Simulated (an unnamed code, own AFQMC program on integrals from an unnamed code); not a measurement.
# AlGeF (singlet): quantum Monte Carlo beside coupled cluster at scale of all distances = 1.000, cc-pVDZ

Aim: compute AlGeF (singlet) with auxiliary-field quantum Monte Carlo on the same integrals as coupled cluster, and set the energies side by side.

The runs use the unnamed code, Gaussian basis, and an in-house AFQMC program on its integrals; all values are calculated; cc-pVDZ, frozen cores.

The runs, in order: PBE (unrestricted); r2SCAN (unrestricted); PBE0 (unrestricted); B3LYP (unrestricted); wB97M-V (unrestricted); B2PLYP (unrestricted); CCSD(T) on RHF; CCSDT(Q) on RHF; Phaseless AFQMC, CISD trial on RHF; Phaseless AFQMC, single-determinant trial on RHF; UHF; CCSD(T) on UHF; CCSDT(Q) on UHF; Phaseless AFQMC, CISD trial on UHF; Phaseless AFQMC, single-determinant trial on UHF; Free-projection AFQMC, CISD trial on UHF.

2 further runs of the same task are left out: 2 that didn't finish.

### 1 The geometry

The geometry derives from a PBE0/def2-TZVP stationary point (not a proven minimum). All distances are scaled together. No spin-orbit coupling is included. The filled d shell of Ge may be among the frozen orbitals whatever the setting's name suggests; the logs give the count.

3 atoms, charge 0, spin multiplicity 1.

Atoms are counted from 1 here; the program's logs count them from 0.

Bond lengths: Al1–Ge2 2.422 Å, Al1–F3 1.649 Å. Angles: Ge2–Al1–F3 180.0°.

### 2 PBE (unrestricted)

Input file in.yaml:

```yaml
crystal:
  periodic: [false, false, false]
  atoms:
    - {symbol: Al, position_ang: [0.000000, 0.000000, 0.257800]}
    - {symbol: Ge, position_ang: [0.000000, 0.000000, -2.164500]}
    - {symbol: F, position_ang: [0.000000, 0.000000, 1.906700]}
basis:
  gaussian: {orbitals: cc-pVDZ}
magnetization: {spin_polarized: true, initial_magnetization: 0}
hamiltonian: {xc: {name: PBE}}
output: {orbitals: {seedname: orbitals}}
```

Launch:

```console
$ dft run in.yaml --threads 1 --pin off --events-out ev --progress --plain --max-ram 1382MiB
```

The log of the run:

```text
Functional definition: PBE
  name "PBE"
  cite "Perdew, Burke & Ernzerhof, Phys. Rev. Lett. 77, 3865 (1996) doi:10.1103/PhysRevLett.77.3865"
  parent pbe
  parameter kappa = 0.804
  parameter beta = 0.06672455060314922
  exchange = pbe_x(kappa = kappa, mu = beta*pi^2/3)
  correlation = pbe_c(beta = beta)
764 factors; their error is unknown
mean field evaluation 1: about -65813.7171 eV, gradient 2.6e1 eV
mean field evaluation 2: about -65791.1134 eV, gradient 8.6e1 eV
mean field evaluation 4: about -65814.8390 eV, gradient 1.1e1 eV
mean field evaluation 8: about -65816.0347 eV, gradient 1.6e0 eV
mean field evaluation 16: about -65816.0353 eV, gradient 1.6e-5 eV
mean field evaluation 32: about -65815.9219 eV, gradient 3.4e0 eV
mean field evaluation 64: about -65816.7212 eV, gradient 1.5e-5 eV
mean field evaluation 96: about -65816.7212 eV, gradient 2.0e-5 eV
mean field -65816.72118847 eV, -2418.7198915002 hartree, gradient 1.5e-5 eV, S^2 1.004939; 11 other end points of the search recorded, 0 dependent functions left out
reference -65816.72122165 eV, -2418.7198927195 hartree; 27, 27 occupied and 32, 32 virtual orbitals, 764 factors
Total energy: -65816.72122165 eV, -2418.7198927195 hartree
```

It took 17 s on 1 thread of Arm Neoverse V1, shared host.

From the report: ⟨S²⟩ of the determinant 1.005 (pure singlet: 0.00). The determinant is far from a pure spin state, so its energy mixes those of several spin states (harmless only where they are near-degenerate, as at dissociation).

### 3 r2SCAN (unrestricted)

in.yaml: that of step 2 with these lines changed.

```diff
@@ -9,3 +9,2 @@
 magnetization: {spin_polarized: true, initial_magnetization: 0}
-hamiltonian: {xc: {name: PBE}}
-output: {orbitals: {seedname: orbitals}}
+hamiltonian: {xc: {name: r2SCAN}}
```

The command is unchanged.

The log of the run, shortened:

```text
Functional definition: r2SCAN
  name "r2SCAN"
  cite "Furness, Kaplan, Ning, Perdew & Sun, J. Phys. Chem. Lett. 11, 8208 (2020) doi:10.1021/acs.jpclett.0c02405"
  cite "Furness, Kaplan, Ning, Perdew & Sun, J. Phys. Chem. Lett. 11, 9248 (2020) doi:10.1021/acs.jpclett.0c03077"
  parent r2scan
[...]
764 factors; their error is unknown
[...]
mean field -65829.33438255 eV, -2419.1834178331 hartree, gradient 6.9e-5 eV, S^2 1.010498; 7 other end points of the search recorded, 0 dependent functions left out
reference -65829.33439615 eV, -2419.1834183331 hartree; 27, 27 occupied and 32, 32 virtual orbitals, 764 factors
Total energy: -65829.33439615 eV, -2419.1834183331 hartree
```

It took 34 s on 1 thread of Arm Neoverse V1, shared host.

From the report: ⟨S²⟩ of the determinant 1.010 (pure singlet: 0.00). The determinant is far from a pure spin state, so its energy mixes those of several spin states (harmless only where they are near-degenerate, as at dissociation).

### 4 PBE0 (unrestricted)

in.yaml: that of step 3 with these lines changed.

```diff
@@ -9,2 +9,3 @@
 magnetization: {spin_polarized: true, initial_magnetization: 0}
-hamiltonian: {xc: {name: r2SCAN}}
+hamiltonian: {xc: {name: PBE0}}
+output: {orbitals: {seedname: orbitals}}
```

The command is unchanged.

The log of the run, shortened:

```text
Functional definition: PBE0
  name "PBE0"
  cite "Adamo & Barone, J. Chem. Phys. 110, 6158 (1999) doi:10.1063/1.478522"
  cite "Perdew, Burke & Ernzerhof, Phys. Rev. Lett. 77, 3865 (1996) doi:10.1103/PhysRevLett.77.3865"
  parent pbe
[...]
638 factors; integrals over basis functions are off by at most 7.2e-4 eV
[...]
mean field -65818.66020416 eV, -2418.7911490128 hartree, gradient 1.9e-5 eV, S^2 1.006639; 5 other end points of the search recorded, 0 dependent functions left out
reference -65818.66022954 eV, -2418.7911499454 hartree; 27, 27 occupied and 32, 32 virtual orbitals, 638 factors
Total energy: -65818.66022954 eV, -2418.7911499454 hartree
```

Wall time 13 s (1 thread of Arm Neoverse V1, shared host).

From the report: ⟨S²⟩ of the determinant 1.007 (pure singlet: 0.00). The determinant is far from a pure spin state, so its energy mixes those of several spin states (harmless only where they are near-degenerate, as at dissociation).

### 5 B3LYP (unrestricted)

in.yaml: that of step 4 with these lines changed.

```diff
@@ -9,3 +9,2 @@
 magnetization: {spin_polarized: true, initial_magnetization: 0}
-hamiltonian: {xc: {name: PBE0}}
-output: {orbitals: {seedname: orbitals}}
+hamiltonian: {xc: {name: B3LYP}}
```

Same command.

The log of the run, shortened:

```text
Functional definition: B3LYP
  name "B3LYP"
  cite "Stephens, Devlin, Chabalowski & Frisch, J. Phys. Chem. 98, 11623 (1994) doi:10.1021/j100096a001"
  cite "Becke, Phys. Rev. A 38, 3098 (1988) doi:10.1103/PhysRevA.38.3098"
  cite "Lee, Yang & Parr, Phys. Rev. B 37, 785 (1988) doi:10.1103/PhysRevB.37.785"
  cite "Vosko, Wilk & Nusair, Can. J. Phys. 58, 1200 (1980) doi:10.1139/p80-159"
[...]
638 factors; integrals over basis functions are off by at most 7.2e-4 eV
[...]
mean field -65833.27281221 eV, -2419.3281524535 hartree, gradient 2.3e-5 eV, S^2 1.004296; 7 other end points of the search recorded, 0 dependent functions left out
reference -65833.27301278 eV, -2419.3281598245 hartree; 27, 27 occupied and 32, 32 virtual orbitals, 638 factors
Total energy: -65833.27301278 eV, -2419.3281598245 hartree
```

Wall time 14 s (1 thread of Arm Neoverse V1, shared host).

From the report: ⟨S²⟩ of the determinant 1.004 (pure singlet: 0.00). The determinant is far from a pure spin state, so its energy mixes those of several spin states (harmless only where they are near-degenerate, as at dissociation).

### 6 wB97M-V (unrestricted)

in.yaml: that of step 5 with these lines changed.

```diff
@@ -9,2 +9,3 @@
 magnetization: {spin_polarized: true, initial_magnetization: 0}
-hamiltonian: {xc: {name: B3LYP}}
+hamiltonian: {xc: {name: wB97M-V}}
+output: {orbitals: {seedname: orbitals}}
```

The command is unchanged.

The log of the run, shortened:

```text
Functional definition: wB97M-V
  name "wB97M-V"
  cite "Mardirossian & Head-Gordon, J. Chem. Phys. 144, 214110 (2016) doi:10.1063/1.4952647"
  cite "Becke, J. Chem. Phys. 107, 8554 (1997) doi:10.1063/1.475007"
  cite "Vydrov & Van Voorhis, J. Chem. Phys. 133, 244103 (2010) doi:10.1063/1.3521275"
  # Of w^i u^j: cxij and so on, Table III.
[...]
  gx(w, u) = 1 - cx + cx01*u + cx10*w
  gss(w, u) = css00 + css04*u^4 + css10*w + css20*w^2 + css43*w^4*u^3
  gos(w, u) = cos00 + cos10*w + (cos20 + cos21*u)*w^2 + (cos60 + cos61*u)*w^6
[...]
      + integral(e_c_pw_mod_opposite_spin*gos(b97_w_opposite, b97_u_opposite)) + vv10(b, c)
638 factors; integrals over basis functions are off by at most 7.2e-4 eV
168 factors; integrals over basis functions are off by at most 9.0e-6 eV
[...]
mean field -65827.37723469 eV, -2419.1114939759 hartree, gradient 6.3e-5 eV, S^2 1.003605; 5 other end points of the search recorded, 0 dependent functions left out
reference -65827.37727294 eV, -2419.1114953818 hartree; 27, 27 occupied and 32, 32 virtual orbitals, 638 factors
Total energy: -65827.37727294 eV, -2419.1114953818 hartree
```

Run time: 46 s. Hardware: 1 thread of Arm Neoverse V1, shared host; peak memory 0.28 GiB.

From the report: ⟨S²⟩ of the determinant 1.004 (pure singlet: 0.00). The determinant is far from a pure spin state, so its energy mixes those of several spin states (harmless only where they are near-degenerate, as at dissociation).

### 7 B2PLYP (unrestricted)

in.yaml: that of step 6 with these lines changed.

```diff
@@ -9,3 +9,3 @@
 magnetization: {spin_polarized: true, initial_magnetization: 0}
-hamiltonian: {xc: {name: wB97M-V}}
-output: {orbitals: {seedname: orbitals}}
+hamiltonian: {xc: {name: B2PLYP}}
+correlation: {electrons: outside_noble_gas}
```

Same command.

The log of the run, shortened:

```text
Functional definition: B2PLYP
  name "B2PLYP"
  cite "Grimme, J. Chem. Phys. 124, 034108 (2006) doi:10.1063/1.2148954"
  cite "Becke, Phys. Rev. A 38, 3098 (1988) doi:10.1103/PhysRevA.38.3098"
  cite "Lee, Yang & Parr, Phys. Rev. B 37, 785 (1988) doi:10.1103/PhysRevB.37.785"
[...]
638 factors; integrals over basis functions are off by at most 7.2e-4 eV
[...]
mean field -65812.32216786 eV, -2418.5582304748 hartree, gradient 1.8e-6 eV, S^2 1.008011; 6 other end points of the search recorded, 0 dependent functions left out
20 core orbitals not correlated: weight in the atoms' cores, before any rotation towards them, 1.000 or more for the frozen orbitals, at most 0.000 for the correlated occupied ones
reference -65812.32229551 eV, -2418.5582351658 hartree; 7, 7 occupied and 32, 32 virtual orbitals, 638 factors
second order -9.86616649 eV of doubles, -0.00000000 eV of singles
Total energy: -65814.98616046 eV, -2418.6561303972 hartree
```

It took 15 s on 1 thread of Arm Neoverse V1, shared host.

From the report: ⟨S²⟩ of the determinant 1.008 (pure singlet: 0.00). The determinant is far from a pure spin state, so its energy mixes those of several spin states (harmless only where they are near-degenerate, as at dissociation).

### 8 CCSD(T) on RHF

in.yaml: that of step 7 with these lines changed.

```diff
@@ -8,4 +8,3 @@
   gaussian: {orbitals: cc-pVDZ}
-magnetization: {spin_polarized: true, initial_magnetization: 0}
-hamiltonian: {xc: {name: B2PLYP}}
-correlation: {electrons: outside_noble_gas}
+magnetization: {spin_polarized: false}
+correlation: {method: ccsd_t, electrons: outside_noble_gas, hamiltonian_folder: ham}
```

Launched as before.

The log of the run, shortened:

```text
Functional definition: HF
  name "HF"
  cite "Fock, Z. Phys. 61, 126 (1930) doi:10.1007/BF01340294"
  parent pbe
[...]
638 factors; integrals over basis functions are off by at most 7.2e-4 eV
[...]
mean field -65761.44367854 eV, -2416.6884804788 hartree, gradient 3.5e-6 eV, S^2 0.000000; 3 other end points of the search recorded, 0 dependent functions left out; unrestricted orbitals would lower it
20 core orbitals not correlated: weight in the atoms' cores, before any rotation towards them, 1.000 or more for the frozen orbitals, at most 0.000 for the correlated occupied ones
reference -65761.44367854 eV, -2416.6884804788 hartree; 7, 7 occupied and 32, 32 virtual orbitals, 638 factors
second order -8.28704138 eV of doubles, -0.00000000 eV of singles
cycle   1  -8.57969828 eV  change   -2.9e-1 eV  update   1.0e-1
[...]
cycle  15  -8.99223110 eV  change   -7.0e-6 eV  update   3.8e-6
perturbative correction -0.26276356 eV, -0.0096563827 hartree
Total energy: -65770.69867320 eV, -2417.0285952593 hartree
```

Wall time 2.5 s (1 thread of Arm Neoverse V1, shared host).

From the report: correlation -9.2550 eV; T1 0.019; largest double amplitude 0.16.

This run also writes the integrals to the folder ham.

### 9 CCSDT(Q) on RHF

in.yaml: that of step 8 with these lines changed.

```diff
@@ -9,2 +9,2 @@
 magnetization: {spin_polarized: false}
-correlation: {method: ccsd_t, electrons: outside_noble_gas, hamiltonian_folder: ham}
+correlation: {method: ccsdt_q, electrons: outside_noble_gas}
```

The command is unchanged.

The log of the run, shortened:

```text
Functional definition: HF
  name "HF"
  cite "Fock, Z. Phys. 61, 126 (1930) doi:10.1007/BF01340294"
  parent pbe
[...]
1085 factors; integrals over basis functions are off by at most 1.4e-7 eV
[...]
mean field -65761.44383500 eV, -2416.6884862286 hartree, gradient 2.4e-6 eV, S^2 0.000000; 3 other end points of the search recorded, 0 dependent functions left out; unrestricted orbitals would lower it
20 core orbitals not correlated: weight in the atoms' cores, before any rotation towards them, 1.000 or more for the frozen orbitals, at most 0.000 for the correlated occupied ones
reference -65761.44383500 eV, -2416.6884862286 hartree; 7, 7 occupied and 32, 32 virtual orbitals, 1085 factors
second order -8.28708316 eV of doubles, -0.00000000 eV of singles
cycle   1  -8.57971763 eV  change   -2.9e-1 eV  update   1.1e-1
[...]
cycle  29  -9.37367172 eV  change   -1.3e-6 eV  update   2.7e-7
perturbative correction -0.08514910 eV, -0.0031291716 hartree
WARN: these amplitudes may be one of several solutions (largest doubles amplitude 0.71, level shift 0.00 eV)
Total energy: -65770.90265582 eV, -2417.0360914823 hartree
```

Wall time 19 s (1 thread of Arm Neoverse V1, shared host); peak memory 0.27 GiB.

From the report: correlation -9.4588 eV; T1 0.018; largest double amplitude 0.71. The report flags that the cluster equations may have other roots.

### 10 Phaseless AFQMC, CISD trial on RHF

It reads the integrals that the CCSD(T) run on this determinant wrote.

Launch:

```console
$ afqmc ham --method phaseless --trial cisd --walkers 60 --populations 1 --least-time 40 --time-step 0.005 --steps-per-block 50 --equilibration-blocks 28 --max-blocks 300 --target-error 0.00045 --factor-cut 1e-05 --seed 6195 --release-times 0.24,0.51,0.99,1.62,2.4 --release-step 0.03 --release-every 4 --taylor-order 6
```

The log of the run:

```text
orbitals 39  electrons 7 7  factors 288 of 638
reference energy -2416.68848048 Eh
CCSD correlation -0.33045821 Eh in 15 cycles, weight of the determinant in the CISD state 0.8208
energy of the start -2417.018939 Eh
 block  time / (1/Eh)  mean weight  energy / Eh
     1     0.250  1.0009  -2417.012857
     2     0.500  0.9988  -2417.016048
     3     0.750  1.0013  -2417.013137
     4     1.000  0.9999  -2417.019742
     5     1.250  0.9956  -2417.029842
     6     1.500  0.9977  -2417.036834
     7     1.750  0.9980  -2417.020695
     8     2.000  0.9975  -2417.027433
     9     2.250  1.0006  -2417.027455
    10     2.500  1.0020  -2417.028544
    17     4.250  0.9998  -2417.024292
    25     6.250  0.9971  -2417.024952
    33     8.250  0.9974  -2417.031275
    41    10.250  0.9994  -2417.044571
    49    12.250  1.0007  -2417.019847
    57    14.250  0.9984  -2417.030117
    65    16.250  0.9984  -2417.042903
    73    18.250  1.0011  -2417.023629
    81    20.250  0.9983  -2417.027341
    89    22.250  0.9990  -2417.026782
    97    24.250  0.9988  -2417.017612
   105    26.250  1.0009  -2417.027285
   113    28.250  1.0017  -2417.045177
   121    30.250  1.0010  -2417.022997
   129    32.250  1.0034  -2417.045436
   137    34.250  1.0027  -2417.024161
   145    36.250  0.9962  -2417.036178
   153    38.250  1.0028  -2417.029865
   161    40.250  0.9971  -2417.018999
   169    42.250  1.0012  -2417.058584
   177    44.250  1.0012  -2417.025292
   185    46.250  0.9977  -2417.032194
   193    48.250  1.0004  -2417.021818
   201    50.250  1.0031  -2417.025364
   209    52.250  0.9999  -2417.031394
   217    54.250  0.9975  -2417.027505
   225    56.250  1.0018  -2417.012211
   233    58.250  1.0009  -2417.020689
   241    60.250  0.9966  -2417.036177
   249    62.250  1.0010  -2417.043854
   257    64.250  1.0022  -2417.028650
   265    66.250  0.9989  -2417.042863
   273    68.250  1.0010  -2417.025435
   281    70.250  0.9955  -2417.016104
   289    72.250  1.0004  -2417.036119
   297    74.250  1.0001  -2417.049136
   305    76.250  1.0042  -2417.042563
   313    78.250  1.0007  -2417.030529
   321    80.250  1.0007  -2417.017449
blocks merged  error / Eh  count
     1  0.000637  300
     2  0.000714  150
     4  0.000858  75
     8  0.000976  37
    16  0.001042  18
    32  0.000701  9
released: time / (1/Eh)  energy / Eh  error  mean overlap
  0.24  -2417.032498  0.001131  0.9965
  0.51  -2417.031027  0.001153  1.0056
  0.99  -2417.031596  0.001480  1.0102
  1.62  -2417.030893  0.002254  1.0056
  2.40  -2417.035362  0.002760  1.0310
energy -2417.030731 +/- 0.001042 Eh
```

Hardware: 1 thread of Arm Neoverse V1, shared host.

Energy -65770.7568 ± 0.0283 eV. Caveats: constraint bias not in the error; error above the target.

### 11 Phaseless AFQMC, single-determinant trial on RHF

It reads the integrals that the CCSD(T) run on this determinant wrote.

Launch:

```console
$ afqmc ham --method phaseless --trial hf --walkers 120 --populations 1 --least-time 40 --time-step 0.005 --steps-per-block 20 --equilibration-blocks 112 --max-blocks 600 --target-error 0.00135 --factor-cut 1e-05 --seed 8889 --taylor-order 6
```

The log of the run:

```text
orbitals 39  electrons 7 7  factors 288 of 638
reference energy -2416.68848048 Eh
CCSD correlation -0.33045821 Eh in 15 cycles, weight of the determinant in the CISD state 0.8208
energy of the start -2416.688480 Eh
 block  time / (1/Eh)  mean weight  energy / Eh
     1     0.100  1.0015  -2416.791598
     2     0.200  1.0022  -2416.845291
     3     0.300  1.0028  -2416.880567
     4     0.400  0.9996  -2416.917367
     5     0.500  1.0005  -2416.925777
     6     0.600  1.0026  -2416.936911
     7     0.700  0.9999  -2416.923814
     8     0.800  1.0015  -2416.937951
     9     0.900  1.0016  -2416.923462
    10     1.000  0.9964  -2416.951091
    18     1.800  0.9992  -2417.014609
    35     3.500  0.9983  -2417.056969
    52     5.200  1.0012  -2417.080518
    69     6.900  0.9992  -2417.058874
    86     8.600  1.0020  -2416.991479
   103    10.300  0.9984  -2417.061337
   120    12.000  1.0004  -2417.056559
   137    13.700  0.9993  -2417.056890
   154    15.400  0.9995  -2417.026990
   171    17.100  1.0002  -2417.024204
   188    18.800  0.9977  -2417.045588
   205    20.500  1.0015  -2417.027431
   222    22.200  0.9993  -2417.001812
   239    23.900  0.9986  -2417.030303
   256    25.600  0.9975  -2417.040962
   273    27.300  1.0006  -2416.996007
   290    29.000  1.0033  -2417.047517
   307    30.700  1.0008  -2417.029424
   324    32.400  0.9998  -2417.020358
   341    34.100  0.9991  -2417.064171
   358    35.800  0.9989  -2416.987779
   375    37.500  1.0035  -2417.061030
   392    39.200  1.0024  -2417.058993
   409    40.900  0.9990  -2417.023533
   426    42.600  1.0028  -2417.058559
   443    44.300  1.0018  -2417.059272
   460    46.000  0.9998  -2417.027700
   477    47.700  0.9997  -2417.053157
   494    49.400  0.9994  -2417.067110
   511    51.100  0.9986  -2417.100169
   528    52.800  1.0031  -2417.014154
   545    54.500  0.9990  -2417.033812
   562    56.200  0.9982  -2416.973856
   579    57.900  1.0019  -2417.046694
   596    59.600  1.0019  -2417.030165
   613    61.300  0.9993  -2417.027992
   630    63.000  0.9981  -2417.006047
   647    64.700  1.0009  -2417.010774
   664    66.400  0.9997  -2417.010851
   681    68.100  1.0010  -2417.064520
   698    69.800  1.0027  -2417.035012
blocks merged  error / Eh  count
     1  0.001210  600
     2  0.001553  300
     4  0.001937  150
     8  0.002312  75
    16  0.002959  37
    32  0.002776  18
    64  0.003138  9
energy -2417.041574 +/- 0.002959 Eh
```

Hardware: 1 thread of Arm Neoverse V1, shared host.

Energy -65771.0519 ± 0.0805 eV. Caveats: constraint bias not in the error; error above the target.

### 12 UHF

in.yaml: that of step 9 with these lines changed.

```diff
@@ -8,3 +8,4 @@
   gaussian: {orbitals: cc-pVDZ}
-magnetization: {spin_polarized: false}
-correlation: {method: ccsdt_q, electrons: outside_noble_gas}
+magnetization: {spin_polarized: true, initial_magnetization: 0}
+hamiltonian: {xc: hf}
+output: {orbitals: {seedname: orbitals}}
```

Launch:

```console
$ dft run in.yaml --threads 1 --pin off --events-out ev --progress --plain --max-ram 1382MiB
```

The log of the run:

```text
Functional definition: HF
  name "HF"
  cite "Fock, Z. Phys. 61, 126 (1930) doi:10.1007/BF01340294"
  parent pbe
  exchange = exact_x
  correlation = 0
638 factors; integrals over basis functions are off by at most 7.2e-4 eV
mean field evaluation 1: about -65759.6055 eV, gradient 2.0e1 eV
mean field evaluation 2: about -65759.6081 eV, gradient 2.0e1 eV
mean field evaluation 4: about -65761.4099 eV, gradient 1.1e0 eV
mean field evaluation 8: about -65761.4437 eV, gradient 3.4e-3 eV
mean field evaluation 16: about -65762.4052 eV, gradient 3.1e-2 eV
mean field evaluation 32: about -65761.4354 eV, gradient 2.0e-1 eV
mean field evaluation 64: about -65762.3922 eV, gradient 3.3e-1 eV
mean field evaluation 96: about -65762.3756 eV, gradient 1.4e0 eV
mean field evaluation 128: about -65762.2958 eV, gradient 2.2e0 eV
mean field -65762.40468619 eV, -2416.7237968588 hartree, gradient 2.1e-5 eV, S^2 1.017330; 8 other end points of the search recorded, 0 dependent functions left out
reference -65762.40468619 eV, -2416.7237968588 hartree; 27, 27 occupied and 32, 32 virtual orbitals, 638 factors
Total energy: -65762.40468619 eV, -2416.7237968588 hartree
```

Wall time 5.5 s (1 thread of Arm Neoverse V1, shared host).

From the report: ⟨S²⟩ of the determinant 1.017 (pure singlet: 0.00). The determinant is far from a pure spin state, so its energy mixes those of several spin states (harmless only where they are near-degenerate, as at dissociation).

(Continued in part 2 of 2.)
